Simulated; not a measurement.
# HfW2: one candidate structure, part 2 of 2

Where does HfW2 go from the start given, structure reported for this formula (Fd-3m, No. 227)?

DFT PBE, scalar-relativistic, plane waves, PAW. The steps go on from the part before.

## 4. A further run, with the input changed

The input, input.yaml:

```yaml
crystal:
  lattice:
    - [0.0, 3.8093938508, 3.8093938508]
    - [3.8093938508, 0.0, 3.8093938508]
    - [3.8093938508, 3.8093938508, 0.0]
  atoms:
    - { symbol: Hf, position: [0.5, 0.5, 0.5] }
    - { symbol: Hf, position: [0.75, 0.75, 0.75] }
    - { symbol: W, position: [0.125, 0.125, 0.125] }
    - { symbol: W, position: [0.625, 0.125, 0.125] }
    - { symbol: W, position: [0.125, 0.125, 0.625] }
    - { symbol: W, position: [0.125, 0.625, 0.125] }
basis:
  ecutwfc: 420
kpoints:
  mp_grid: { grid: [8, 8, 8] }
hamiltonian:
  xc: pbe
scf:
  max_iter: 50
output:
  forces: true
  eigenvalues: true
  stress: true
```

Launch:

```sh
$ dft run input.yaml --threads 1 --pin off --max-ram 2560MiB --backend cpu --events-out ev --progress --plain --runs-dir out
```

The program printed:

```text
Error: YAML parse error: `scf.occupations.method` is required: fixed only where the cell keeps a band gap throughout the run, explicit beside scf.occupations.values (under evaluate: without them), else a smearing such as fermi_dirac (scf.occupations.width is optional; its entry in the input reference gives the default)
```

Run time: 0.03 s. Hardware: 1 thread of Intel Xeon Platinum 8375C at 2.90GHz (Ice Lake), shared host; peak memory 0.029 GiB.

## 5. Reading the log

The run ended at the input check. It says: «`scf.occupations.method` is required: fixed only where the cell keeps a band gap throughout the run, explicit beside scf.occupations.values (under evaluate: without them) ...»

A block that this kind of run needs isn't there.

What to do: set scf.occupations.method to gaussian and scf.occupations.width to 0.1.

## 6. Results

What follows sums up all 2 parts. Changes of volume or cell count from the first structure of part 1.

Formation energies count from the elements, computed with the same settings in runs not shown here.

```
                          quantity                                                                      value
               cell (conventional)  a = 7.619 Å, b = 7.619 Å, c = 7.619 Å, α = 90.00°, β = 90.00°, γ = 90.00°
                       space group                                                            Fd-3m (No. 227)
                            volume                                                              18.43 Å³/atom
                   gap on the mesh                                                               none (metal)
formation energy from the elements                                                             -0.164 eV/atom
```

What this shows: The space group stayed Fd-3m, and from the first guess the volume went from 18.23 to 18.43 Å³/atom. With -0.16 eV/atom it lies under the elements, which doesn't yet make it stable against other compounds of them. The runs treat Hf, W without spin-orbit coupling.
